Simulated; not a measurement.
Runs of the program on SiGe. The structure is hexagonal, space group P6_3mc (No. 186). The conventional cell has a = 3.904 Å, b = 3.904 Å, c = 6.451 Å, α = 90.00°, β = 90.00°, γ = 120.00°. Ge (site symmetry 3m) is surrounded by 4 Si at 2.40 to 2.41 Å. Around Si (site symmetry 3m) lie 4 Ge at 2.40 to 2.41 Å. The cell comes from a database or a generator and needn't be the stable form of this composition.

```csv
level,gap on the mesh (eV),pressure (GPa),relaxed volume (Å³/atom)
PBE+D3(BJ)-ATM,0.45,0.0,21.34
PBE+D3(BJ),0.45,0.0,(b)
PBE+D4,0.45,0.0,21.26
PBE,(a),0.0,21.91
```

Alike in all rows: task relaxation of cell and atoms; potentials or basis built-in PAW; no spin polarisation; cell relaxed; k mesh 8 × 8 × 4; cutoff (eV) 420; smearing fermi-dirac 0.05 eV.

Problem. Fill in the values left out.

Solution. (a) 0.38; (b) 21.29.

Caveats: the plane-wave basis is chosen anew once the cell has moved, so the energies of steps on either side of that aren't comparable.

A k mesh can miss the band edges, and the runs leave out spin-orbit coupling on Ge.

Timing: 4 timed runs behind this (inputs of 4 atoms) needed 7.2 to 11 s of wall time each, on 2 threads of Arm Neoverse V2. Of these: PBE+D3(BJ) cell relaxation, 7.2 s; PBE+D4 cell relaxation, 10 s. The times give a sense of scale, and aren't a controlled comparison. The hosts were shared with other jobs. The program was a development build.
